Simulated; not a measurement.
# B2W: varying the input, part 2 of 2

The task: vary one input for B2W at random, run each variation, and where one fails, undo its changes one group at a time.

DFT PBE, scalar-relativistic, plane waves, PAW for the reference; the trials change it, as their inputs show.

These settings were drawn at random to show what each does; none of the numbers is a converged property of the crystal.

The input of step 2, to which the differences refer:

```yaml
crystal:
  lattice:
    - [3.0223864087, 0.0, 0.0]
    - [-1.5111932044, 2.61746341, 0.0]
    - [0.0, 0.0, 3.382029]
  atoms:
    - { symbol: B, position: [0.33333333, 0.66666667, 0.5] }
    - { symbol: B, position: [0.66666667, 0.33333333, 0.5] }
    - { symbol: W, position: [0.0, 0.0, 0.0] }
basis:
  ecutwfc: 420
kpoints:
  mp_grid: { grid: [6, 6, 4] }
hamiltonian:
  xc: pbe
scf:
  occupations: { method: gaussian, width: 0.1 }
output:
  forces: true
  stress: true
  eigenvalues: true
```

## Step 9: Trial 4

Input file input.yaml:

```yaml
crystal:
  lattice:
    - [3.0223864087, 0.0, 0.0]
    - [-1.5111932044, 2.61746341, 0.0]
    - [0.0, 0.0, 3.382029]
  atoms:
    - { symbol: B, position: [0.3333333333, 0.6666666667, 0.5] }
    - { symbol: B, position: [0.6666666667, 0.3333333333, 0.5] }
    - { symbol: W, position: [0.0, 0.0, 0.0] }
basis:
  ecutwfc: 420
kpoints:
  mp_grid: { grid: [4, 5, 5] }
hamiltonian:
  xc: pbesol
  hubbard: { sites: [{ species: W, l: d, u_eff: 2.7 }] }
scf:
  occupations: { method: gaussian, width: 0.1 }
output:
  forces: true
  stress: true
  eigenvalues: true
```

Started as:

```sh
dft run input.yaml --threads 1 --pin off --max-ram 1331MiB --backend cpu --events-out ev --progress --plain --runs-dir out
```

Log, shortened:

```text
Warning: crystal.symmetry: narrowed to the stabiliser of the k-point mesh — unitary ops 24 → 4; excluded 20 operations that carry a point of the 4×5×5 mesh (shift [0, 0, 0]) off the mesh (the run samples exactly the mesh kpoints.mp_grid names, as under crystal.symmetry.detect: false, and [...]
Warning: RAYON_NUM_THREADS=1 ignored (pool sized by the plan → 1); use --threads N
B: projections on atomic orbitals take those of the free atom [He] 2s2 2p1, of charge +0.00 (hamiltonian.pseudopotentials.projection_atoms); the dataset's partial waves leave at most 3.0e-9 of an orbital's norm unspanned inside its sphere
W: projections on atomic orbitals take those of the free atom [Kr 4d10 4f14] 5s2 5p6 5d4 6s2, of charge +0.00 (hamiltonian.pseudopotentials.projection_atoms); the dataset's partial waves leave at most 6.5e-5 of an orbital's norm unspanned inside its sphere
[...]
Pseudopotentials: kind: paw
Pseudopotential: B, paw, valence charge 3, recommended cutoff 420 eV (normal), B.paw
[...]
k-points: 33 of 100
[...]
SCF iter   1: F=—  HF=-10561.055911 eV  |F-HF|=—  |Δ(HF+E_count)|=         —  Δρ=1.28e-1  dr2=8.56e0  ethr=3.10e-3  ⟨swp⟩=5.1  Hψ=2243  notcnv=0
[...]
SCF iter   9: F=-10558.950880 eV  HF=-10558.950880 eV  |F-HF|=3.08e-9  |Δ(HF+E_count)|=   5.45e-9  Δρ=4.86e-6  dr2=6.15e-9  ethr=3.90e-10  ⟨swp⟩=2.6  Hψ=1686  notcnv=0
[...]
SCF converged after 9 iterations
Free energy (F): -10558.950880 eV
[...]
E sigma→0 (E₀):  -10558.946186 eV
Entropy (-TS):   -0.009388 eV (-3.129 meV/atom)
Fermi energy:    19.952712 eV
[...]
--- Forces (eV/Å), atoms counted from 1 ---
  atom   1  B     -0.02062284     0.09660031     0.00000000
  atom   2  B      0.02062284    -0.09660031     0.00000000
  atom   3  W      0.00000000     0.00000000     0.00000000
[...]
--- Stress (GPa, compression-positive) ---
       -5.972059      -0.133572       0.000000
       -0.133572      -6.562110       0.000000
        0.000000       0.000000     -12.969088
  P = ⅓ Tr σ = -8.5011 GPa (-85.011 kbar)
--- Band table (eV; the first three rows and the last of 33) ---
  k-point 0: bands = ["-54.8657", "-19.2783", "-18.8796", "-18.8312", "4.4224", "14.3847", "15.3490", "15.3772", "15.7252", "20.7187", "20.7531", "22.3761", "22.4045", "24.3498"]
[...]
Occupation matrices written to <dir>
```

Run time: 6.1 s. Hardware: 1 thread of an x86-64 CPU, shared host; peak memory 0.31 GiB.

The run converges in 9 SCF iterations on 33 irreducible k-points: pressure -8.50 GPa, largest force 0.099 eV/Å, no gap on the mesh. It warns that the count of filled bands differs between k-points; that the mesh lowers the symmetry. Under a U the state reached may not be the lowest.

## Step 10: Trial 5

Input file input.yaml:

```yaml
crystal:
  lattice:
    - [3.0223864087, 0.0, 0.0]
    - [-1.5111932044, 2.61746341, 0.0]
    - [0.0, 0.0, 3.382029]
  atoms:
    - { symbol: B, position: [0.3333333333, 0.6666666667, 0.5] }
    - { symbol: B, position: [0.6666666667, 0.3333333333, 0.5] }
    - { symbol: W, position: [0.0, 0.0, 0.0] }
basis: {}
kpoints:
  mp_grid: { kspacing: 0.52 }
hamiltonian:
  xc: pbe
  pseudopotentials: { kind: nc }
scf:
  occupations: { method: gaussian, width: 0.1 }
output:
  forces: true
  stress: true
  eigenvalues: true
```

Started as:

```sh
dft run input.yaml --threads 1 --pin off --max-ram 1331MiB --backend cpu --events-out ev --progress --plain --runs-dir out
```

Log, shortened:

```text
Warning: RAYON_NUM_THREADS=1 ignored (pool sized by the plan → 1); use --threads N
[...]
Pseudopotentials: kind: nc
Pseudopotential: B, nc, valence charge 3, recommended cutoff 1116 eV (normal), B.nc.paw
Pseudopotential: W, nc, valence charge 14, recommended cutoff 1006.821291 eV (normal), W.nc.paw (PseudoDojo's, or run here from an input of PseudoDojo's: the run reads no file of this project's for it)
Functional definition: PBE
[...]
Crystal: 3 atoms, lattice volume = 26.755 Å³
Basis set: ecut = 1116 eV, 2257 PW (Γ), exchange–correlation on 72×72×80 points (8 copies of the dense FFT grid, shifted against one another)
Bands: 14, of which v1, the nominal top of the filled ones, is band 10 counted from 1 (9 counted from 0)
Symmetry: 24 space group operations
Space group: P6/mmm (ITA 191), of the structure as read, at distance tolerance 3.0e-5 Å
k-points: 15 of 100
[...]
SCF iter   8: F=-2226.477578 eV  HF=-2226.477578 eV  |F-HF|=2.76e-8  |Δ(HF+E_count)|=   2.86e-7  Δρ=1.92e-5  dr2=4.96e-8  ethr=5.00e-10  ⟨swp⟩=5.7  Hψ=1263  notcnv=0
[...]
SCF converged after 8 iterations
Free energy (F): -2226.477578 eV
[...]
E sigma→0 (E₀):  -2226.473704 eV
Entropy (-TS):   -0.007749 eV (-2.583 meV/atom)
Fermi energy:    20.326106 eV
[...]
--- Forces (eV/Å), atoms counted from 1 ---
  atom   1  B     -0.00000000     0.00000000     0.00000000
  atom   2  B      0.00000000    -0.00000000     0.00000000
  atom   3  W     -0.00000000    -0.00000000     0.00000000
[...]
--- Stress (GPa, compression-positive) ---
       -2.354138       0.000000       0.000000
       -0.000000      -2.354138       0.000000
        0.000000       0.000000      -0.881482
  P = ⅓ Tr σ = -1.8633 GPa (-18.633 kbar)
--- Band table (eV; the first three rows and the last of 15) ---
  k-point 0: bands = ["-54.9128", "-19.2024", "-18.9043", "-18.9043", "4.4734", "14.5961", "15.4389", "15.4389", "15.7702", "20.6890", "20.6890", "22.4456", "22.4456", "24.4503"]
[...]
```

It took 3.1 s on 1 thread of an x86-64 CPU, shared host; peak memory 0.31 GiB.

The run converges in 8 SCF iterations on 15 irreducible k-points: pressure -1.86 GPa, no gap on the mesh.

## Step 11: Trial 6

Input file input.yaml:

```yaml
crystal:
  lattice:
    - [3.0223864087, 0.0, 0.0]
    - [-1.5111932044, 2.61746341, 0.0]
    - [0.0, 0.0, 3.382029]
  atoms:
    - { symbol: B, position: [0.228222772, 0.5244712964, 0.4846694532] }
    - { symbol: B, position: [0.5565216746, 0.2941417577, 0.504057998] }
    - { symbol: W, position: [-0.0720554381, -0.1391219879, -0.1291728158] }
basis:
  ecutwfc: 440
kpoints:
  mp_grid: { grid: [6, 6, 4] }
hamiltonian:
  xc: pbe
scf:
  occupations: { method: gaussian, width: 0.1 }
output:
  forces: false
  stress: false
  eigenvalues: true
```

Started as:

```sh
dft run input.yaml --threads 1 --pin off --max-ram 1331MiB --backend cpu --events-out ev --progress --plain --runs-dir out
```

Log, shortened:

```text
Warning: RAYON_NUM_THREADS=1 ignored (pool sized by the plan → 1); use --threads N
[...]
Pseudopotentials: kind: paw
Pseudopotential: B, paw, valence charge 3, recommended cutoff 420 eV (normal), B.paw
Pseudopotential: W, paw, valence charge 14, recommended cutoff 420 eV (normal), W.paw
Functional definition: PBE
[...]
Crystal: 3 atoms, lattice volume = 26.755 Å³
Basis set: ecut = 440 eV, 563 PW (Γ)
Bands: 14, of which v1, the nominal top of the filled ones, is band 10 counted from 1 (9 counted from 0)
Symmetry: 1 space group operations
Space group: P1 (ITA 1), of the structure as read, at distance tolerance 3.0e-5 Å
k-points: 76 of 144 (time reversal used)
[...]
SCF iter   1: F=—  HF=-10694.613065 eV  |F-HF|=—  |Δ(HF+E_count)|=         —  Δρ=8.44e-3  dr2=1.25e-2  ethr=1.77e-3  ⟨swp⟩=5.4  Hψ=6046  notcnv=0
[...]
SCF iter   6: F=-10694.610282 eV  HF=-10694.610282 eV  |F-HF|=4.74e-8  |Δ(HF+E_count)|=   2.90e-7  Δρ=1.48e-5  dr2=6.73e-8  ethr=5.00e-10  ⟨swp⟩=1.7  Hψ=3264  notcnv=0
[...]
SCF converged after 6 iterations
Free energy (F): -10694.610282 eV
[...]
E sigma→0 (E₀):  -10694.603943 eV
Entropy (-TS):   -0.012679 eV (-4.226 meV/atom)
Fermi energy:    19.837309 eV
[...]
--- Band table (eV; the first three rows and the last of 76) ---
  k-point 0: bands = ["-54.7906", "-19.3294", "-18.9769", "-18.8114", "4.5645", "12.6439", "13.5388", "15.5494", "17.8921", "18.4251", "19.9028", "21.2087", "24.0928", "24.8080"]
[...]
```

Wall time 4.3 s (1 thread of an x86-64 CPU, shared host); peak memory 0.32 GiB.

The run converges in 6 SCF iterations on 76 irreducible k-points: energy 761 meV per atom above the reference, no gap on the mesh.

## Step 12: Results

What follows sums up all 2 parts.

| trial | keys drawn | first outcome | set back | last run, energy against the reference (per atom) | its CPU time |
| --- | --- | --- | --- | --- | --- |
| 1 | the band count, the dispersion correction | converged | none | n/a | 2 s |
| 2 | the Hubbard term, the dispersion correction, the occupations, the outputs asked | refused | the occupations, the outputs asked | n/a | 1.9 s |
| 3 | the band count, the structure, the solver, the spin settings | refused | the structure | n/a | 7.1 s |
| 4 | the Hubbard term, the k-points, the functional | converged | none | n/a | 6 s |
| 5 | the k-points, the potentials | converged | none | n/a | 3 s |
| 6 | the structure, the wavefunction cutoff, the outputs asked | converged | none | 761 meV | 4.3 s |

Of the 6 drawn inputs in this table 4 converged at once. Energies (at zero smearing) are compared only where functional, U, dispersion, potentials, charge, fields and number of atoms are the reference's. These settings were drawn at random to show what each does; none of the numbers is a converged property of the crystal.
